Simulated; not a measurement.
# BGeNH+ (singlet): correlated methods under varied settings

Aim: run BGeNH+ (singlet) at one geometry under a spread of methods and options, and see what each costs and gives.

Computed with an electronic-structure code, Gaussian basis. Level: the settings change from run to run.

21 further runs of the same task are left out: 9 that didn't finish, 12 set aside as unsound or not needed.

**1. The geometry**

The geometry is a PBE0/def2-TZVP stationary point (not a proven minimum) of the parent state, kept for this charge and spin. No spin-orbit coupling is included. The filled d shell of Ge may be among the frozen orbitals whatever the setting's name suggests; the logs give the count.

4 atoms, charge 1, spin multiplicity 1.

Atoms are counted from 1 here; the program's logs count them from 0.

Bond lengths: Ge1–B2 2.217 Å, Ge1–N3 1.849 Å, B2–N3 1.313 Å, B2–H4 1.179 Å. Angles: B2–Ge1–N3 36.3°, Ge1–B2–N3 56.4°, Ge1–B2–H4 140.9°, N3–B2–H4 162.7°, Ge1–N3–B2 87.3°.

**2. MP2 on RHF/6-31G***

File in.yaml:

```yaml
crystal:
  periodic: [false, false, false]
  atoms:
    - {symbol: Ge, position_ang: [0.000000, 0.059541, 0.505922]}
    - {symbol: B, position_ang: [0.000000, 0.451319, -1.675815]}
    - {symbol: N, position_ang: [0.000000, -0.753893, -1.154331]}
    - {symbol: H, position_ang: [0.000000, 1.344614, -2.445184]}
basis:
  gaussian: {orbitals: "6-31G*"}
total_charge: 1
magnetization: {spin_polarized: false}
correlation: {method: mp2, electrons: outside_noble_gas}
output: {forces: true}
```

Started as:

```sh
$ dft run in.yaml --threads 1 --pin off --events-out ev --progress --plain --max-ram 2393MiB
```

Log:

```text
Functional definition: HF
  name "HF"
  cite "Fock, Z. Phys. 61, 126 (1930) doi:10.1007/BF01340294"
  parent pbe
  exchange = exact_x
  correlation = 0
619 factors; integrals over basis functions are off by at most 9.4e-4 eV
mean field evaluation 1: about -58616.5639 eV, gradient 6.7e1 eV
mean field evaluation 2: about -58616.6068 eV, gradient 6.7e1 eV
mean field evaluation 4: about -58627.0490 eV, gradient 6.4e0 eV
mean field evaluation 8: about -58627.2081 eV, gradient 8.1e-1 eV
mean field evaluation 16: about -58627.2153 eV, gradient 1.9e-6 eV
mean field -58627.21532082 eV, -2154.5104240861 hartree, gradient 1.9e-6 eV, S^2 0.000000; 2 other end points of the search recorded, 0 dependent functions left out
16 core orbitals not correlated: weight in the atoms' cores, before any rotation towards them, 0.998 or more for the frozen orbitals, at most 0.002 for the correlated occupied ones
reference -58627.21532082 eV, -2154.5104240861 hartree; 6, 6 occupied and 45, 45 virtual orbitals, 619 factors
second order -8.31306937 eV of doubles, -0.00000000 eV of singles
the calculation of the forces begins
Total energy: -58635.52839018 eV, -2154.8159237505 hartree
Atom 0 at     0.000000     0.059541     0.505922 Å, force     0.000000    -1.308623     0.897083 eV/Å
Atom 1 at     0.000000     0.451319    -1.675815 Å, force    -0.000000    -0.354186    -3.274920 eV/Å
Atom 2 at     0.000000    -0.753893    -1.154331 Å, force    -0.000000     1.377518     1.967525 eV/Å
Atom 3 at     0.000000     1.344614    -2.445184 Å, force     0.000000     0.285290     0.410312 eV/Å
Dipole moment:     0.000000     0.394283    -0.109234 e Å
```

Run time: 1.5 s. Hardware: 1 thread of Arm Neoverse V2, shared host.

**3. BCCD(T) on RHF/def2-SVPD**

Changes to in.yaml since step 2:

```diff
@@ -8,6 +8,8 @@
 basis:
-  gaussian: {orbitals: "6-31G*"}
+  gaussian: {orbitals: def2-SVPD}
 total_charge: 1
 magnetization: {spin_polarized: false}
-correlation: {method: mp2, electrons: outside_noble_gas}
+correlation: {method: bccd_t, electrons: outside_noble_gas}
+accuracy: high
+scf: {lower_state_search: off}
 output: {forces: true}
```

Launched as before.

Log:

```text
Functional definition: HF
  name "HF"
  cite "Fock, Z. Phys. 61, 126 (1930) doi:10.1007/BF01340294"
  parent pbe
  exchange = exact_x
  correlation = 0
these checks for a lower state are left out or cut short: starts, cluster_reference, orbital_swaps, neighbouring_geometries, increment
1661 factors; integrals over basis functions are off by at most 4.1e-9 eV
mean field evaluation 1: about -58615.4079 eV, gradient 6.6e1 eV
mean field evaluation 2: about -58615.4912 eV, gradient 6.6e1 eV
mean field evaluation 4: about -58626.0091 eV, gradient 6.2e0 eV
mean field evaluation 8: about -58626.1820 eV, gradient 3.3e-1 eV
mean field evaluation 16: about -58626.1837 eV, gradient 5.8e-8 eV
mean field -58626.18368560 eV, -2154.4725121913 hartree, gradient 5.8e-8 eV, S^2 0.000000; 0 other end points of the search recorded, 0 dependent functions left out
16 core orbitals not correlated: weight in the atoms' cores, before any rotation towards them, 0.998 or more for the frozen orbitals, at most 0.002 for the correlated occupied ones
reference -58626.18368560 eV, -2154.4725121913 hartree; 6, 6 occupied and 64, 64 virtual orbitals, 1661 factors
second order -8.59298571 eV of doubles, -0.00000000 eV of singles
cycle   1  -8.52245317 eV  change    7.1e-2 eV  update   1.1e-1
cycle   2  -8.87210072 eV  change   -3.5e-1 eV  update   4.5e-2
cycle   3  -8.99342932 eV  change   -1.2e-1 eV  update   2.6e-2
cycle   4  -8.99055481 eV  change    2.9e-3 eV  update   8.9e-3
cycle   5  -8.98573824 eV  change    4.8e-3 eV  update   3.3e-3
cycle   6  -8.98633633 eV  change   -6.0e-4 eV  update   1.4e-3
cycle   7  -8.98591872 eV  change    4.2e-4 eV  update   5.9e-4
cycle   8  -8.98566547 eV  change    2.5e-4 eV  update   2.3e-4
cycle   9  -8.98570541 eV  change   -4.0e-5 eV  update   9.4e-5
cycle  10  -8.98567832 eV  change    2.7e-5 eV  update   3.2e-5
cycle  11  -8.98567423 eV  change    4.1e-6 eV  update   1.6e-5
cycle  12  -8.98568516 eV  change   -1.1e-5 eV  update   6.7e-6
cycle  13  -8.98568465 eV  change    5.0e-7 eV  update   3.0e-6
cycle  14  -8.98568831 eV  change   -3.7e-6 eV  update   1.1e-6
cycle  15  -8.98568760 eV  change    7.1e-7 eV  update   5.0e-7
cycle  16  -8.98568702 eV  change    5.8e-7 eV  update   2.4e-7
cycle  17  -8.98568708 eV  change   -5.5e-8 eV  update   1.1e-7
cycle  18  -8.98568699 eV  change    8.9e-8 eV  update   5.3e-8
cycle  19  -8.98568702 eV  change   -3.3e-8 eV  update   3.8e-8
cycle  20  -8.98568730 eV  change   -2.8e-7 eV  update   2.6e-7
cycle  21  -8.98568725 eV  change    4.6e-8 eV  update   1.1e-7
cycle  22  -8.98568735 eV  change   -1.0e-7 eV  update   5.3e-8
cycle  23  -8.98568733 eV  change    2.4e-8 eV  update   1.7e-8
cycle  24  -8.98568733 eV  change   -3.6e-9 eV  update   5.7e-9
cycle  25  -8.98568733 eV  change    1.4e-9 eV  update   2.7e-9
cycle  26  -8.98568733 eV  change    1.3e-9 eV  update   1.1e-9
perturbative correction -0.50891842 eV, -0.0187024069 hartree
the calculation of the forces begins
Total energy: -58635.67829135 eV, -2154.8214325169 hartree
Atom 0 at     0.000000     0.059541     0.505922 Å, force    -0.000000    -1.304947     1.176040 eV/Å
Atom 1 at     0.000000     0.451319    -1.675815 Å, force     0.000000    -0.852745    -3.212594 eV/Å
Atom 2 at     0.000000    -0.753893    -1.154331 Å, force    -0.000000     1.685135     1.758558 eV/Å
Atom 3 at     0.000000     1.344614    -2.445184 Å, force    -0.000000     0.472557     0.277995 eV/Å
Dipole moment:    -0.000000     0.402101    -0.076821 e Å
Checks for a lower state left out: starts, cluster_reference, orbital_swaps, neighbouring_geometries, increment
```

Wall time 26 s (1 thread of Arm Neoverse V2, shared host); peak memory 0.72 GiB.

From the report: correlation -9.4946 eV; largest double amplitude 0.07.

**4. CASSCF(14,9)/STO-3G**

File in.yaml:

```yaml
crystal:
  periodic: [false, false, false]
  atoms:
    - {symbol: Ge, position_ang: [0.000000, 0.059541, 0.505922]}
    - {symbol: B, position_ang: [0.000000, 0.451319, -1.675815]}
    - {symbol: N, position_ang: [0.000000, -0.753893, -1.154331]}
    - {symbol: H, position_ang: [0.000000, 1.344614, -2.445184]}
basis:
  gaussian: {orbitals: STO-3G}
total_charge: 1
correlation: {active_space: {window: {electrons: 14, orbitals: 9}, states: [{multiplicity: 1, weights: [1, 0.5]}, {multiplicity: 3, weights: [1]}]}}
scf: {lower_state_search: full}
output: {forces: true}
```

Launched as before.

Log:

```text
Functional definition: HF
  name "HF"
  cite "Fock, Z. Phys. 61, 126 (1930) doi:10.1007/BF01340294"
  parent pbe
  exchange = exact_x
  correlation = 0
426 factors; integrals over basis functions are off by at most 4.1e-8 eV
mean field evaluation 1: about -57958.5163 eV, gradient 4.6e1 eV
mean field evaluation 2: about -57958.5384 eV, gradient 4.6e1 eV
mean field evaluation 4: about -57966.2853 eV, gradient 3.1e0 eV
mean field evaluation 8: about -57966.3584 eV, gradient 7.2e-2 eV
mean field -57966.35515760 eV, -2130.2242610350 hartree, gradient 2.0e-6 eV, S^2 0.000000; 0 other end points of the search recorded, 0 dependent functions left out
reference -57966.35515760 eV, -2130.2242610350 hartree; 22, 22 occupied and 7, 7 virtual orbitals, 426 factors
state -57968.05458846 eV, -2130.2867139672 hartree
state -57963.37413067 eV, -2130.1147103161 hartree
state -57965.05072434 eV, -2130.1763239970 hartree
the calculation of the forces begins
Total energy: -57965.91695125 eV, -2130.2081572489 hartree
Atom 0 at     0.000000     0.059541     0.505922 Å, force     0.000000    -1.152910    -2.570539 eV/Å
Atom 1 at     0.000000     0.451319    -1.675815 Å, force    -0.000000     2.470573    -1.331110 eV/Å
Atom 2 at     0.000000    -0.753893    -1.154331 Å, force     0.000000    -0.732074     3.306627 eV/Å
Atom 3 at     0.000000     1.344614    -2.445184 Å, force    -0.000000    -0.585590     0.595022 eV/Å
Dipole moment:    -0.000000     0.285137     0.040008 e Å
```

Wall time 43 s (1 thread of Arm Neoverse V2, shared host).

From the report: 1,296 determinants; active occupations (of the averaged states) 2.00, 2.00, 2.00, 1.99, 1.96, 1.94, 1.41, 0.64, 0.07.

**5. The runs in one table**

```
                                       level         correlated  functions  energy (eV)   time
                           MP2 on RHF/6-31G*  outside noble gas         67  -58635.5284  1.5 s
                    BCCD(T) on RHF/def2-SVPD  outside noble gas         86  -58635.6783   26 s
CASSCF(14,9)/STO-3G (mean of several states)                            29  -57965.9170   43 s
```

**6. What came out**

```
quantity                                               value
    runs                                                   3
quickest                            MP2 on RHF/6-31G*, 1.5 s
 slowest  CASSCF(14,9)/STO-3G (mean of several states), 43 s
```

What this shows: Total energies in different bases, with other cores or another treatment of relativity can't be set against each other. CASSCF(14,9)/STO-3G (mean of several states) took 28 times as long as MP2 on RHF/6-31G*; the jobs differ in more than the method.
